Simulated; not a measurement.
# C2H6INSi: one molecule under many settings

Aim: run C2H6INSi under a spread of inputs, and see what each costs and gives.

Program: an electronic-structure code, Gaussian basis. Level of theory: the settings change from run to run. These are calculated values, not measurements.

## 1. The geometry

The structure was relaxed beforehand with PBE0-D4 in a triple-zeta def2 set. I takes a core potential in def2 sets; no spin-orbit term is included.

11 atoms, charge 0, spin multiplicity 1.

Atoms are counted from 1 here; the program's logs count them from 0.

Bond lengths: C1–Si2 1.852 Å, C1–H6 1.091 Å, C1–H7 1.093 Å, C1–H8 1.091 Å, Si2–I3 2.455 Å, Si2–C4 1.886 Å, Si2–H9 1.486 Å, C4–N5 1.269 Å, C4–H10 1.100 Å, N5–H11 1.023 Å. Angles: Si2–C1–H6 110.1°, Si2–C1–H7 109.3°, Si2–C1–H8 110.9°, H6–C1–H7 108.1°, H6–C1–H8 109.1°, H7–C1–H8 109.2°, C1–Si2–I3 111.1°, C1–Si2–C4 111.4°, C1–Si2–H9 113.0°, I3–Si2–C4 105.8°, I3–Si2–H9 105.8°, C4–Si2–H9 109.4°, Si2–C4–N5 117.9°, Si2–C4–H10 119.3°, N5–C4–H10 122.8°, C4–N5–H11 111.8°.

## 2. CCSD(T)/STO-3G

Set apart from the defaults: atoms shaken by 0.03 Å, finite nuclei.

Input file in.yaml:

```yaml
crystal:
  periodic: [false, false, false]
  atoms:
    - {symbol: C, position_ang: [-0.346881, 1.556089, -0.417585]}
    - {symbol: Si, position_ang: [0.233141, 0.219627, 0.800126]}
    - {symbol: I, position_ang: [-1.520347, 0.058031, 2.577127]}
    - {symbol: C, position_ang: [0.372236, -1.453416, 0.034201]}
    - {symbol: N, position_ang: [0.242113, -1.537935, -1.213114]}
    - {symbol: H, position_ang: [-1.237353, 1.249354, -0.987185]}
    - {symbol: H, position_ang: [0.483776, 1.565625, -1.230032]}
    - {symbol: H, position_ang: [-0.355703, 2.478466, 0.015795]}
    - {symbol: H, position_ang: [1.415562, 0.590175, 1.452017]}
    - {symbol: H, position_ang: [0.557024, -2.352597, 0.636632]}
    - {symbol: H, position_ang: [0.300595, -2.502384, -1.592245]}
basis:
  gaussian: {orbitals: STO-3G, nuclear_model: gaussian}
hamiltonian: {xc: {name: HF}}
correlation: {method: ccsd_t}
```

Started as:

```console
> dft run in.yaml --threads 4 --pin off --events-out ev --progress --plain --max-ram 10444MiB
```

Standard output:

```text
Functional definition: HF
  name "HF"
  cite "Fock, Z. Phys. 61, 126 (1930) doi:10.1007/BF01340294"
  parent pbe
  exchange = exact_x
  correlation = 0
671 factors; integrals over basis functions are off by at most 4.0e-5 eV
mean field evaluation 1: about -197777.5520 eV, gradient 2.6e1 eV
mean field evaluation 2: about -197777.6392 eV, gradient 2.6e1 eV
mean field evaluation 4: about -197780.2841 eV, gradient 2.1e0 eV
mean field evaluation 8: about -197780.3159 eV, gradient 5.6e-2 eV
mean field evaluation 16: about -197780.2298 eV, gradient 7.8e-1 eV
mean field -197780.31591944 eV, -7268.2925497262 hartree, gradient 2.1e-6 eV, S^2 0.000000; 0 other end points of the search recorded, 0 dependent functions left out; unrestricted orbitals would lower it
26 core orbitals not correlated: weight in the atoms' cores, before any rotation towards them, 1.000 or more for the frozen orbitals, at most 0.000 for the correlated occupied ones
reference -197780.31591944 eV, -7268.2925497262 hartree; 20, 20 occupied and 11, 11 virtual orbitals, 671 factors
second order -5.70820934 eV of doubles, -0.00000000 eV of singles
cycle   1  -6.69941059 eV  change   -9.9e-1 eV  update   8.3e-2
cycle   2  -7.20386742 eV  change   -5.0e-1 eV  update   3.4e-2
cycle   3  -7.26680538 eV  change   -6.3e-2 eV  update   9.0e-3
cycle   4  -7.27663530 eV  change   -9.8e-3 eV  update   3.3e-3
cycle   5  -7.27643413 eV  change    2.0e-4 eV  update   7.8e-4
cycle   6  -7.27621606 eV  change    2.2e-4 eV  update   2.8e-4
cycle   7  -7.27624072 eV  change   -2.5e-5 eV  update   9.5e-5
cycle   8  -7.27627765 eV  change   -3.7e-5 eV  update   3.5e-5
perturbative correction -0.06429622 eV, -0.0023628426 hartree
Total energy: -197787.65649331 eV, -7268.5623108405 hartree
```

Wall time 0.75 s (4 threads of Intel Xeon at 2.80GHz, shared host).

T1 0.004.

## 3. wB97/def2-mTZVP

This run has atoms shaken by 0.03 Å.

Input file in.yaml:

```yaml
crystal:
  periodic: [false, false, false]
  atoms:
    - {symbol: C, position_ang: [-0.290826, 1.518780, -0.422702]}
    - {symbol: Si, position_ang: [0.180428, 0.269921, 0.777942]}
    - {symbol: I, position_ang: [-1.552442, 0.054190, 2.589191]}
    - {symbol: C, position_ang: [0.384767, -1.441178, 0.030857]}
    - {symbol: N, position_ang: [0.209778, -1.549794, -1.267698]}
    - {symbol: H, position_ang: [-1.229396, 1.239589, -0.968593]}
    - {symbol: H, position_ang: [0.447846, 1.569315, -1.245473]}
    - {symbol: H, position_ang: [-0.394537, 2.498439, 0.063873]}
    - {symbol: H, position_ang: [1.446228, 0.519964, 1.529645]}
    - {symbol: H, position_ang: [0.577714, -2.324669, 0.641878]}
    - {symbol: H, position_ang: [0.326590, -2.504287, -1.603501]}
basis:
  gaussian: {orbitals: def2-mTZVP}
hamiltonian: {xc: {name: wB97}}
output: {forces: true}
```

Launched as before.

Standard output (excerpt; [...] marks lines left out):

```text
Functional definition: wB97
  name "wB97"
  cite "Chai & Head-Gordon, J. Chem. Phys. 128, 084106 (2008) doi:10.1063/1.2834918"
  cite "Becke, J. Chem. Phys. 107, 8554 (1997) doi:10.1063/1.475007"
[...]
  # The coefficients of nought are those of the uniform gas.
[...]
      + integral(e_c_pw_opposite_spin*poly(b97_u_opposite, 1, cos1, cos2, cos3, cos4))
1297 factors; their error is unknown
452 factors; integrals over basis functions are off by at most 8.7e-5 eV
[...]
mean field -19639.85336710 eV, -721.7512988703 hartree, gradient 2.8e-5 eV, S^2 0.000000; 0 other end points of the search recorded, 0 dependent functions left out
[...]
reference -19639.85335558 eV, -721.7512984469 hartree; 32, 32 occupied and 101, 101 virtual orbitals, 1297 factors
Total energy: -19639.85335558 eV, -721.7512984469 hartree
Atom 0 at    -0.290826     1.518780    -0.422702 Å, force    -0.729996     0.660657    -1.723838 eV/Å
Atom 1 at     0.180428     0.269921     0.777942 Å, force     0.395702    -1.126429     1.505300 eV/Å
Atom 2 at    -1.552442     0.054190     2.589191 Å, force     0.327306     0.040244    -0.410513 eV/Å
Atom 3 at     0.384767    -1.441178     0.030857 Å, force    -0.780475    -0.476934    -2.884884 eV/Å
Atom 4 at     0.209778    -1.549794    -1.267698 Å, force     0.356545     0.782086     2.368641 eV/Å
Atom 5 at    -1.229396     1.239589    -0.968593 Å, force     0.551159     0.303109     0.749967 eV/Å
Atom 6 at     0.447846     1.569315    -1.245473 Å, force    -0.046024     0.139855     0.504686 eV/Å
Atom 7 at    -0.394537     2.498439     0.063873 Å, force    -0.069107    -0.149785    -0.333600 eV/Å
Atom 8 at     1.446228     0.519964     1.529645 Å, force    -0.215958     0.194780    -0.142060 eV/Å
Atom 9 at     0.577714    -2.324669     0.641878 Å, force     0.160077    -0.074115     0.202782 eV/Å
Atom 10 at     0.326590    -2.504287    -1.603501 Å, force     0.050772    -0.293468     0.163518 eV/Å
Dipole moment:     0.279735    -0.132806    -0.182908 e Å
```

It took 3.6 s on 4 threads of Intel Xeon at 2.80GHz, shared host; peak memory 0.32 GiB.

Largest force 3.026 eV/Å, dipole 1.73 D.

## 4. PBE-QIDH/def2-SVPD

Set apart from the defaults: high accuracy.

Input file in.yaml:

```yaml
crystal:
  periodic: [false, false, false]
  atoms:
    - {symbol: C, position_ang: [-0.294815, 1.532737, -0.457715]}
    - {symbol: Si, position_ang: [0.188758, 0.253846, 0.791486]}
    - {symbol: I, position_ang: [-1.528315, 0.026025, 2.531705]}
    - {symbol: C, position_ang: [0.350236, -1.451080, 0.002224]}
    - {symbol: N, position_ang: [0.207910, -1.538693, -1.255839]}
    - {symbol: H, position_ang: [-1.234795, 1.253980, -0.936258]}
    - {symbol: H, position_ang: [0.475710, 1.592394, -1.230590]}
    - {symbol: H, position_ang: [-0.408660, 2.511436, 0.011183]}
    - {symbol: H, position_ang: [1.447178, 0.587679, 1.507178]}
    - {symbol: H, position_ang: [0.552355, -2.323523, 0.641180]}
    - {symbol: H, position_ang: [0.309738, -2.501800, -1.584056]}
basis:
  gaussian: {orbitals: def2-SVPD}
hamiltonian: {xc: {name: PBE-QIDH}}
accuracy: high
```

Launched as before.

Standard output (excerpt; [...] marks lines left out):

```text
Functional definition: PBE-QIDH
  name "PBE-QIDH"
  cite "Brémond, Sancho-García, Pérez-Jiménez & Adamo, J. Chem. Phys. 141, 031101 (2014) doi:10.1063/1.4890314"
  cite "Perdew, Burke & Ernzerhof, Phys. Rev. Lett. 77, 3865 (1996) doi:10.1103/PhysRevLett.77.3865"
[...]
3498 factors; integrals over basis functions are off by at most 3.9e-9 eV
[...]
mean field -19610.17061520 eV, -720.6604778575 hartree, gradient 8.9e-8 eV, S^2 0.000000; 0 other end points of the search recorded, 0 dependent functions left out
12 core orbitals not correlated: weight in the atoms' cores, before any rotation towards them, 1.000 or more for the frozen orbitals, at most 0.000 for the correlated occupied ones
reference -19610.17061707 eV, -720.6604779261 hartree; 20, 20 occupied and 135, 135 virtual orbitals, 3498 factors
second order -21.31940724 eV of doubles, -0.00000000 eV of singles
Total energy: -19617.27708614 eV, -720.9216358478 hartree
```

Wall time 11 s (4 threads of Intel Xeon at 2.80GHz, shared host); peak memory 0.99 GiB.

## 5. PBE0-DH/def2-TZVPP

Set apart from the defaults: finite nuclei.

in.yaml, as its differences from that of step 4:

```diff
@@ -15,4 +15,3 @@
 basis:
-  gaussian: {orbitals: def2-SVPD}
-hamiltonian: {xc: {name: PBE-QIDH}}
-accuracy: high
+  gaussian: {orbitals: def2-TZVPP, nuclear_model: gaussian}
+hamiltonian: {xc: {name: PBE0-DH}}
```

Launched as before.

Standard output (excerpt; [...] marks lines left out):

```text
Functional definition: PBE0-DH
  name "PBE0-DH"
  cite "Brémond & Adamo, J. Chem. Phys. 135, 024106 (2011) doi:10.1063/1.3604569"
  cite "Perdew, Burke & Ernzerhof, Phys. Rev. Lett. 77, 3865 (1996) doi:10.1103/PhysRevLett.77.3865"
[...]
1753 factors; integrals over basis functions are off by at most 1.0e-3 eV
[...]
mean field -19629.34150353 eV, -721.3649950093 hartree, gradient 1.5e-6 eV, S^2 0.000000; 0 other end points of the search recorded, 0 dependent functions left out
12 core orbitals not correlated: weight in the atoms' cores, before any rotation towards them, 1.000 or more for the frozen orbitals, at most 0.000 for the correlated occupied ones
reference -19629.34152490 eV, -721.3649957946 hartree; 20, 20 occupied and 237, 237 virtual orbitals, 1753 factors
second order -37.80336742 eV of doubles, -0.00000000 eV of singles
Total energy: -19634.06694583 eV, -721.5386518106 hartree
```

It took 6.5 s on 4 threads of Intel Xeon at 2.80GHz, shared host; peak memory 0.82 GiB.

## 6. wB97X-V/x2c-TZVPPall

Options: charge +1, multiplicity 2, a point charge of 0.50 e beside it.

in.yaml, as its differences from that of step 5:

```diff
@@ -15,3 +15,6 @@
 basis:
-  gaussian: {orbitals: def2-TZVPP, nuclear_model: gaussian}
-hamiltonian: {xc: {name: PBE0-DH}}
+  gaussian: {orbitals: x2c-TZVPPall, point_charges: [{charge: 0.50, position_ang: [4.909, 0.967, -0.436]}]}
+total_charge: 1
+magnetization: {spin_polarized: true, initial_magnetization: 1}
+hamiltonian: {xc: {name: wB97X-V}}
+output: {forces: true}
```

The command is unchanged.

Standard output (excerpt; [...] marks lines left out):

```text
Functional definition: wB97X-V
  name "wB97X-V"
  cite "Mardirossian & Head-Gordon, Phys. Chem. Chem. Phys. 16, 9904 (2014) doi:10.1039/C3CP54374A"
  cite "Becke, J. Chem. Phys. 107, 8554 (1997) doi:10.1063/1.475007"
  cite "Vydrov & Van Voorhis, J. Chem. Phys. 133, 244103 (2010) doi:10.1063/1.3521275"
[...]
      + integral(e_c_pw_opposite_spin*poly(b97_u_opposite, cos0, cos1)) + vv10(b, c)
1727 factors; their error is unknown
359 factors; integrals over basis functions are off by at most 8.6e-6 eV
[...]
mean field -205169.64431901 eV, -7539.8453597439 hartree, gradient 8.9e-6 eV, S^2 0.758197; 4 other end points of the search recorded, 0 dependent functions left out
[...]
reference -205169.64431702 eV, -7539.8453596707 hartree; 46, 45 occupied and 233, 234 virtual orbitals, 1727 factors
Total energy: -205169.64431702 eV, -7539.8453596707 hartree
Relativity: scalar
[...]
Atom 1 at     0.188758     0.253846     0.791486 Å, force     0.834618     1.068242    -1.172821 eV/Å
Atom 2 at    -1.528315     0.026025     2.531705 Å, force    -0.353683    -0.148168     0.364244 eV/Å
Atom 3 at     0.350236    -1.451080     0.002224 Å, force    -0.309142    -1.170865    -0.628248 eV/Å
Atom 4 at     0.207910    -1.538693    -1.255839 Å, force    -0.131182     0.344317     1.208476 eV/Å
Atom 5 at    -1.234795     1.253980    -0.936258 Å, force    -0.029843     0.028958    -0.081465 eV/Å
Atom 6 at     0.475710     1.592394    -1.230590 Å, force     0.033593    -0.047868     0.019832 eV/Å
Atom 7 at    -0.408660     2.511436     0.011183 Å, force     0.002478     0.069733    -0.044746 eV/Å
Atom 8 at     1.447178     0.587679     1.507178 Å, force    -0.220968    -0.158825     0.262340 eV/Å
Atom 9 at     0.552355    -2.323523     0.641180 Å, force     0.042698     0.085941     0.004253 eV/Å
Atom 10 at     0.309738    -2.501800    -1.584056 Å, force     0.176290     0.032848    -0.254036 eV/Å
Dipole moment:     0.069411    -0.252048    -0.000191 e Å
```

Wall time 67 s (4 threads of Intel Xeon at 2.80GHz, shared host); peak memory 2.4 GiB.

Largest force 1.793 eV/Å, ⟨S²⟩ 0.758.

(Continued in part 2 of 2.)
